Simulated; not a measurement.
# GaH3 (triplet): CAM-B3LYP, wB97M-V, B2PLYP, RPA-PBE over vertical spin and charge gaps and displaced geometries, cc-pVTZ, part 2 of 3

Gaussian basis; cc-pVTZ, all electrons in the functionals, frozen cores in the correlation of double hybrids and RPA. Earlier steps stand in the parts before.

### Step 10. wB97M-V, displaced geometry v1

in.yaml reads:

```yaml
crystal:
  periodic: [false, false, false]
  atoms:
    - {symbol: Ga, position_ang: [0.000130, 0.027624, -0.044463]}
    - {symbol: H, position_ang: [-0.000704, -1.493844, -0.551395]}
    - {symbol: H, position_ang: [0.452678, -0.177093, 1.798646]}
    - {symbol: H, position_ang: [-0.460935, -0.239907, 1.828449]}
basis:
  gaussian: {orbitals: cc-pVTZ}
magnetization: {spin_polarized: true, initial_magnetization: 2}
hamiltonian: {xc: {name: wB97M-V}}
output: {forces: true, orbitals: {seedname: orbitals}}
```

Command:

```
$ dft run in.yaml --threads 1 --pin off --events-out ev --progress --plain --max-ram 2393MiB
```

Standard output:

```text
Functional definition: wB97M-V
  name "wB97M-V"
  cite "Mardirossian & Head-Gordon, J. Chem. Phys. 144, 214110 (2016) doi:10.1063/1.4952647"
  cite "Becke, J. Chem. Phys. 107, 8554 (1997) doi:10.1063/1.475007"
  cite "Vydrov & Van Voorhis, J. Chem. Phys. 133, 244103 (2010) doi:10.1063/1.3521275"
  # Of w^i u^j: cxij and so on, Table III.
  parameter omega = 0.3/bohr
  parameter cx = 0.15
  parameter cx01 = 1.007
  parameter cx10 = 0.259
  parameter css00 = 0.443
  parameter css04 = -1.437
  parameter css10 = -4.535
  parameter css20 = -3.390
  parameter css43 = 4.278
  parameter cos00 = 1.000
  parameter cos10 = 1.358
  parameter cos20 = 2.924
  parameter cos21 = -8.812
  parameter cos60 = -1.390
  parameter cos61 = 9.142
  parameter b = 6.0
  parameter c = 0.01
  gx(w, u) = 1 - cx + cx01*u + cx10*w
  gss(w, u) = css00 + css04*u^4 + css10*w + css20*w^2 + css43*w^4*u^3
  gos(w, u) = cos00 + cos10*w + (cos20 + cos21*u)*w^2 + (cos60 + cos61*u)*w^6
  exchange = spin_sum(e_x_unif_sr(omega)*gx(b97_w, b97_u_x)) + cx*exact_x_sr(omega) + exact_x_lr(omega)
  correlation = spin_sum(e_c_pw_mod_same_spin*gss(b97_w, b97_u_same))
      + integral(e_c_pw_mod_opposite_spin*gos(b97_w_opposite, b97_u_opposite)) + vv10(b, c)
560 factors; their error is unknown
145 factors; integrals over basis functions are off by at most 7.0e-6 eV
mean field evaluation 1: about -52420.0402 eV, gradient 1.0e1 eV
mean field evaluation 2: about -52420.5201 eV, gradient 7.4e0 eV
mean field evaluation 4: about -52420.7076 eV, gradient 4.5e-1 eV
mean field evaluation 8: about -52420.8323 eV, gradient 1.7e-1 eV
mean field evaluation 16: about -52420.8325 eV, gradient 9.3e-5 eV
mean field -52420.83249917 eV, -1926.4300622280 hartree, gradient 3.0e-5 eV, S^2 2.003440; 0 other end points of the search recorded, 0 dependent functions left out
the calculation of the forces begins
reference -52420.83253737 eV, -1926.4300636318 hartree; 18, 16 occupied and 67, 69 virtual orbitals, 560 factors
Total energy: -52420.83253737 eV, -1926.4300636318 hartree
Atom 0 at     0.000130     0.027624    -0.044463 Å, force    -0.066731    -0.409039     0.187566 eV/Å
Atom 1 at    -0.000704    -1.493844    -0.551395 Å, force     0.027223     0.343164     0.076426 eV/Å
Atom 2 at     0.452678    -0.177093     1.798646 Å, force    -1.293651    -0.112292    -0.025061 eV/Å
Atom 3 at    -0.460935    -0.239907     1.828449 Å, force     1.333159     0.178166    -0.238932 eV/Å
Dipole moment:     0.007234     0.073037     0.092030 e Å
```

It took 5.5 s on 1 thread of Intel Xeon Platinum 8488C, shared host.

From the report: ⟨S²⟩ of the determinant 2.003 (pure triplet: 2.00).

From charge 0, triplet: +9.1 kJ/mol.

### Step 11. wB97M-V, displaced geometry v2

in.yaml reads:

```yaml
crystal:
  periodic: [false, false, false]
  atoms:
    - {symbol: Ga, position_ang: [0.003578, 0.029042, -0.046203]}
    - {symbol: H, position_ang: [-0.161296, -1.467909, -0.530387]}
    - {symbol: H, position_ang: [0.320743, -0.242892, 1.854087]}
    - {symbol: H, position_ang: [-0.406985, -0.298161, 1.872301]}
basis:
  gaussian: {orbitals: cc-pVTZ}
magnetization: {spin_polarized: true, initial_magnetization: 2}
hamiltonian: {xc: {name: wB97M-V}}
output: {forces: true, orbitals: {seedname: orbitals}}
```

Launched as before.

Standard output:

```text
Functional definition: wB97M-V
  name "wB97M-V"
  cite "Mardirossian & Head-Gordon, J. Chem. Phys. 144, 214110 (2016) doi:10.1063/1.4952647"
  cite "Becke, J. Chem. Phys. 107, 8554 (1997) doi:10.1063/1.475007"
  cite "Vydrov & Van Voorhis, J. Chem. Phys. 133, 244103 (2010) doi:10.1063/1.3521275"
  # Of w^i u^j: cxij and so on, Table III.
  parameter omega = 0.3/bohr
  parameter cx = 0.15
  parameter cx01 = 1.007
  parameter cx10 = 0.259
  parameter css00 = 0.443
  parameter css04 = -1.437
  parameter css10 = -4.535
  parameter css20 = -3.390
  parameter css43 = 4.278
  parameter cos00 = 1.000
  parameter cos10 = 1.358
  parameter cos20 = 2.924
  parameter cos21 = -8.812
  parameter cos60 = -1.390
  parameter cos61 = 9.142
  parameter b = 6.0
  parameter c = 0.01
  gx(w, u) = 1 - cx + cx01*u + cx10*w
  gss(w, u) = css00 + css04*u^4 + css10*w + css20*w^2 + css43*w^4*u^3
  gos(w, u) = cos00 + cos10*w + (cos20 + cos21*u)*w^2 + (cos60 + cos61*u)*w^6
  exchange = spin_sum(e_x_unif_sr(omega)*gx(b97_w, b97_u_x)) + cx*exact_x_sr(omega) + exact_x_lr(omega)
  correlation = spin_sum(e_c_pw_mod_same_spin*gss(b97_w, b97_u_same))
      + integral(e_c_pw_mod_opposite_spin*gos(b97_w_opposite, b97_u_opposite)) + vv10(b, c)
560 factors; their error is unknown
145 factors; integrals over basis functions are off by at most 6.8e-6 eV
mean field evaluation 1: about -52420.0953 eV, gradient 1.0e1 eV
mean field evaluation 2: about -52420.5680 eV, gradient 7.1e0 eV
mean field evaluation 4: about -52420.7405 eV, gradient 4.3e-1 eV
mean field evaluation 8: about -52420.8643 eV, gradient 1.3e-1 eV
mean field evaluation 16: about -52420.8645 eV, gradient 2.6e-4 eV
mean field -52420.86447233 eV, -1926.4312372202 hartree, gradient 4.7e-5 eV, S^2 2.003468; 0 other end points of the search recorded, 0 dependent functions left out
the calculation of the forces begins
reference -52420.86450981 eV, -1926.4312385972 hartree; 18, 16 occupied and 67, 69 virtual orbitals, 560 factors
Total energy: -52420.86450981 eV, -1926.4312385972 hartree
Atom 0 at     0.003578     0.029042    -0.046203 Å, force    -0.078799    -0.033593    -0.319106 eV/Å
Atom 1 at    -0.161296    -1.467909    -0.530387 Å, force     0.050311     0.080339     0.028739 eV/Å
Atom 2 at     0.320743    -0.242892     1.854087 Å, force     1.861329     0.016887     0.165401 eV/Å
Atom 3 at    -0.406985    -0.298161     1.872301 Å, force    -1.832841    -0.063632     0.124966 eV/Å
Dipole moment:     0.010745     0.047143     0.170158 e Å
```

Run time: 5.5 s. Hardware: 1 thread of Intel Xeon Platinum 8488C, shared host.

From the report: ⟨S²⟩ of the determinant 2.003 (pure triplet: 2.00).

From charge 0, triplet: +6.0 kJ/mol.

### Step 12. B2PLYP, charge 0, triplet

in.yaml reads:

```yaml
crystal:
  periodic: [false, false, false]
  atoms:
    - {symbol: Ga, position_ang: [0.000000, 0.027726, -0.045695]}
    - {symbol: H, position_ang: [0.000000, -1.477599, -0.541473]}
    - {symbol: H, position_ang: [0.405418, -0.220158, 1.851181]}
    - {symbol: H, position_ang: [-0.405418, -0.220158, 1.851181]}
basis:
  gaussian: {orbitals: cc-pVTZ}
magnetization: {spin_polarized: true, initial_magnetization: 2}
hamiltonian: {xc: {name: B2PLYP}}
correlation: {electrons: outside_noble_gas}
```

Launched as before.

Standard output, cut to the lines that bear on the results:

```text
Functional definition: B2PLYP
  name "B2PLYP"
  cite "Grimme, J. Chem. Phys. 124, 034108 (2006) doi:10.1063/1.2148954"
  cite "Becke, Phys. Rev. A 38, 3098 (1988) doi:10.1103/PhysRevA.38.3098"
  cite "Lee, Yang & Parr, Phys. Rev. B 37, 785 (1988) doi:10.1103/PhysRevB.37.785"
[...]
508 factors; integrals over basis functions are off by at most 1.1e-3 eV
[...]
mean field -52412.04362412 eV, -1926.1070770274 hartree, gradient 5.6e-6 eV, S^2 2.005972; 0 other end points of the search recorded, 0 dependent functions left out
14 core orbitals not correlated: weight in the atoms' cores, before any rotation towards them, 0.997 or more for the frozen orbitals, at most 0.002 for the correlated occupied ones
reference -52412.04375514 eV, -1926.1070818421 hartree; 4, 2 occupied and 67, 69 virtual orbitals, 508 factors
second order -2.78065717 eV of doubles, -0.00000000 eV of singles
Total energy: -52412.79453257 eV, -1926.1346724039 hartree
```

Run time: 2 s. Hardware: 1 thread of Intel Xeon Platinum 8488C, shared host.

From the report: ⟨S²⟩ of the determinant 2.006 (pure triplet: 2.00).

### Step 13. B2PLYP, charge 0, singlet

in.yaml: that of step 12 with these lines changed.

```diff
@@ -9,3 +9,3 @@
   gaussian: {orbitals: cc-pVTZ}
-magnetization: {spin_polarized: true, initial_magnetization: 2}
+magnetization: {spin_polarized: true, initial_magnetization: 0}
 hamiltonian: {xc: {name: B2PLYP}}
```

Launched as before.

Standard output, cut to the lines that bear on the results:

```text
Functional definition: B2PLYP
  name "B2PLYP"
  cite "Grimme, J. Chem. Phys. 124, 034108 (2006) doi:10.1063/1.2148954"
  cite "Becke, Phys. Rev. A 38, 3098 (1988) doi:10.1103/PhysRevA.38.3098"
  cite "Lee, Yang & Parr, Phys. Rev. B 37, 785 (1988) doi:10.1103/PhysRevB.37.785"
[...]
508 factors; integrals over basis functions are off by at most 1.1e-3 eV
[...]
mean field -52412.95594152 eV, -1926.1406040733 hartree, gradient 1.2e-6 eV, S^2 0.000000; 2 other end points of the search recorded, 0 dependent functions left out
14 core orbitals not correlated: weight in the atoms' cores, before any rotation towards them, 0.997 or more for the frozen orbitals, at most 0.003 for the correlated occupied ones
reference -52412.95606764 eV, -1926.1406087081 hartree; 3, 3 occupied and 68, 68 virtual orbitals, 508 factors
second order -3.29149151 eV of doubles, -0.00000000 eV of singles
Total energy: -52413.84477035 eV, -1926.1732679303 hartree
```

Wall time 4.2 s (1 thread of Intel Xeon Platinum 8488C, shared host).

From the report: ⟨S²⟩ of the determinant 0.000 (pure singlet: 0.00).

From charge 0, triplet: -101.3 kJ/mol.

### Step 14. B2PLYP, charge 0, quintet

in.yaml: that of step 13 with these lines changed.

```diff
@@ -9,3 +9,3 @@
   gaussian: {orbitals: cc-pVTZ}
-magnetization: {spin_polarized: true, initial_magnetization: 0}
+magnetization: {spin_polarized: true, initial_magnetization: 4}
 hamiltonian: {xc: {name: B2PLYP}}
```

The command is unchanged.

Standard output, cut to the lines that bear on the results:

```text
Functional definition: B2PLYP
  name "B2PLYP"
  cite "Grimme, J. Chem. Phys. 124, 034108 (2006) doi:10.1063/1.2148954"
  cite "Becke, Phys. Rev. A 38, 3098 (1988) doi:10.1103/PhysRevA.38.3098"
  cite "Lee, Yang & Parr, Phys. Rev. B 37, 785 (1988) doi:10.1103/PhysRevB.37.785"
[...]
508 factors; integrals over basis functions are off by at most 1.1e-3 eV
[...]
mean field -52404.76880816 eV, -1925.8397324717 hartree, gradient 5.9e-6 eV, S^2 6.003010; 0 other end points of the search recorded, 0 dependent functions left out
14 core orbitals not correlated: weight in the atoms' cores, before any rotation towards them, 0.991 or more for the frozen orbitals, at most 0.006 for the correlated occupied ones
reference -52404.76894410 eV, -1925.8397374676 hartree; 5, 1 occupied and 66, 70 virtual orbitals, 508 factors
second order -1.98873637 eV of doubles, -0.00000000 eV of singles
Total energy: -52405.30590292 eV, -1925.8594703403 hartree
```

It took 2.3 s on 1 thread of Intel Xeon Platinum 8488C, shared host.

From the report: ⟨S²⟩ of the determinant 6.003 (pure quintet: 6.00).

From charge 0, triplet: +722.5 kJ/mol.

### Step 15. B2PLYP, charge 1, doublet

in.yaml: that of step 14 with these lines changed.

```diff
@@ -9,3 +9,4 @@
   gaussian: {orbitals: cc-pVTZ}
-magnetization: {spin_polarized: true, initial_magnetization: 4}
+total_charge: 1
+magnetization: {spin_polarized: true, initial_magnetization: 1}
 hamiltonian: {xc: {name: B2PLYP}}
```

Launched as before.

Standard output, cut to the lines that bear on the results:

```text
Functional definition: B2PLYP
  name "B2PLYP"
  cite "Grimme, J. Chem. Phys. 124, 034108 (2006) doi:10.1063/1.2148954"
  cite "Becke, Phys. Rev. A 38, 3098 (1988) doi:10.1103/PhysRevA.38.3098"
  cite "Lee, Yang & Parr, Phys. Rev. B 37, 785 (1988) doi:10.1103/PhysRevB.37.785"
[...]
508 factors; integrals over basis functions are off by at most 1.1e-3 eV
[...]
mean field -52405.59213354 eV, -1925.8699891213 hartree, gradient 7.0e-6 eV, S^2 0.762058; 0 other end points of the search recorded, 0 dependent functions left out
14 core orbitals not correlated: weight in the atoms' cores, before any rotation towards them, 0.997 or more for the frozen orbitals, at most 0.002 for the correlated occupied ones
reference -52405.59226049 eV, -1925.8699937869 hartree; 3, 2 occupied and 68, 69 virtual orbitals, 508 factors
second order -2.34012844 eV of doubles, -0.00000000 eV of singles
Total energy: -52406.22409517 eV, -1925.8932132831 hartree
```

Wall time 1.8 s (1 thread of Intel Xeon Platinum 8488C, shared host).

From the report: ⟨S²⟩ of the determinant 0.762 (pure doublet: 0.75).

From charge 0, triplet: +634.0 kJ/mol.

### Step 16. B2PLYP, charge 1, quartet

in.yaml: that of step 15 with these lines changed.

```diff
@@ -10,3 +10,3 @@
 total_charge: 1
-magnetization: {spin_polarized: true, initial_magnetization: 1}
+magnetization: {spin_polarized: true, initial_magnetization: 3}
 hamiltonian: {xc: {name: B2PLYP}}
```

Same command.

Standard output, cut to the lines that bear on the results:

```text
Functional definition: B2PLYP
  name "B2PLYP"
  cite "Grimme, J. Chem. Phys. 124, 034108 (2006) doi:10.1063/1.2148954"
  cite "Becke, Phys. Rev. A 38, 3098 (1988) doi:10.1103/PhysRevA.38.3098"
  cite "Lee, Yang & Parr, Phys. Rev. B 37, 785 (1988) doi:10.1103/PhysRevB.37.785"
[...]
508 factors; integrals over basis functions are off by at most 1.1e-3 eV
[...]
mean field -52399.94464699 eV, -1925.6624478187 hartree, gradient 8.8e-6 eV, S^2 3.752578; 0 other end points of the search recorded, 0 dependent functions left out
14 core orbitals not correlated: weight in the atoms' cores, before any rotation towards them, 0.993 or more for the frozen orbitals, at most 0.005 for the correlated occupied ones
reference -52399.94477805 eV, -1925.6624526351 hartree; 4, 1 occupied and 67, 70 virtual orbitals, 508 factors
second order -1.61928205 eV of doubles, -0.00000000 eV of singles
Total energy: -52400.38198420 eV, -1925.6785196649 hartree
```

Run time: 1.9 s. Hardware: 1 thread of Intel Xeon Platinum 8488C, shared host.

From the report: ⟨S²⟩ of the determinant 3.753 (pure quartet: 3.75).

From charge 0, triplet: +1197.6 kJ/mol.

### Step 17. B2PLYP, displaced geometry v1

in.yaml reads:

```yaml
crystal:
  periodic: [false, false, false]
  atoms:
    - {symbol: Ga, position_ang: [0.000130, 0.027624, -0.044463]}
    - {symbol: H, position_ang: [-0.000704, -1.493844, -0.551395]}
    - {symbol: H, position_ang: [0.452678, -0.177093, 1.798646]}
    - {symbol: H, position_ang: [-0.460935, -0.239907, 1.828449]}
basis:
  gaussian: {orbitals: cc-pVTZ}
magnetization: {spin_polarized: true, initial_magnetization: 2}
hamiltonian: {xc: {name: B2PLYP}}
correlation: {electrons: outside_noble_gas}
```

Same command.

Standard output, cut to the lines that bear on the results:

```text
Functional definition: B2PLYP
  name "B2PLYP"
  cite "Grimme, J. Chem. Phys. 124, 034108 (2006) doi:10.1063/1.2148954"
  cite "Becke, Phys. Rev. A 38, 3098 (1988) doi:10.1103/PhysRevA.38.3098"
  cite "Lee, Yang & Parr, Phys. Rev. B 37, 785 (1988) doi:10.1103/PhysRevB.37.785"
[...]
509 factors; integrals over basis functions are off by at most 1.1e-3 eV
[...]
mean field -52411.91259662 eV, -1926.1022618556 hartree, gradient 9.2e-6 eV, S^2 2.006303; 0 other end points of the search recorded, 0 dependent functions left out
14 core orbitals not correlated: weight in the atoms' cores, before any rotation towards them, 0.997 or more for the frozen orbitals, at most 0.002 for the correlated occupied ones
reference -52411.91272737 eV, -1926.1022666604 hartree; 4, 2 occupied and 67, 69 virtual orbitals, 509 factors
second order -2.86367758 eV of doubles, -0.00000000 eV of singles
Total energy: -52412.68592031 eV, -1926.1306809771 hartree
```

It took 1.9 s on 1 thread of Intel Xeon Platinum 8488C, shared host.

From the report: ⟨S²⟩ of the determinant 2.006 (pure triplet: 2.00).

From charge 0, triplet: +10.5 kJ/mol.

(Part 2 of 3 ends here.)
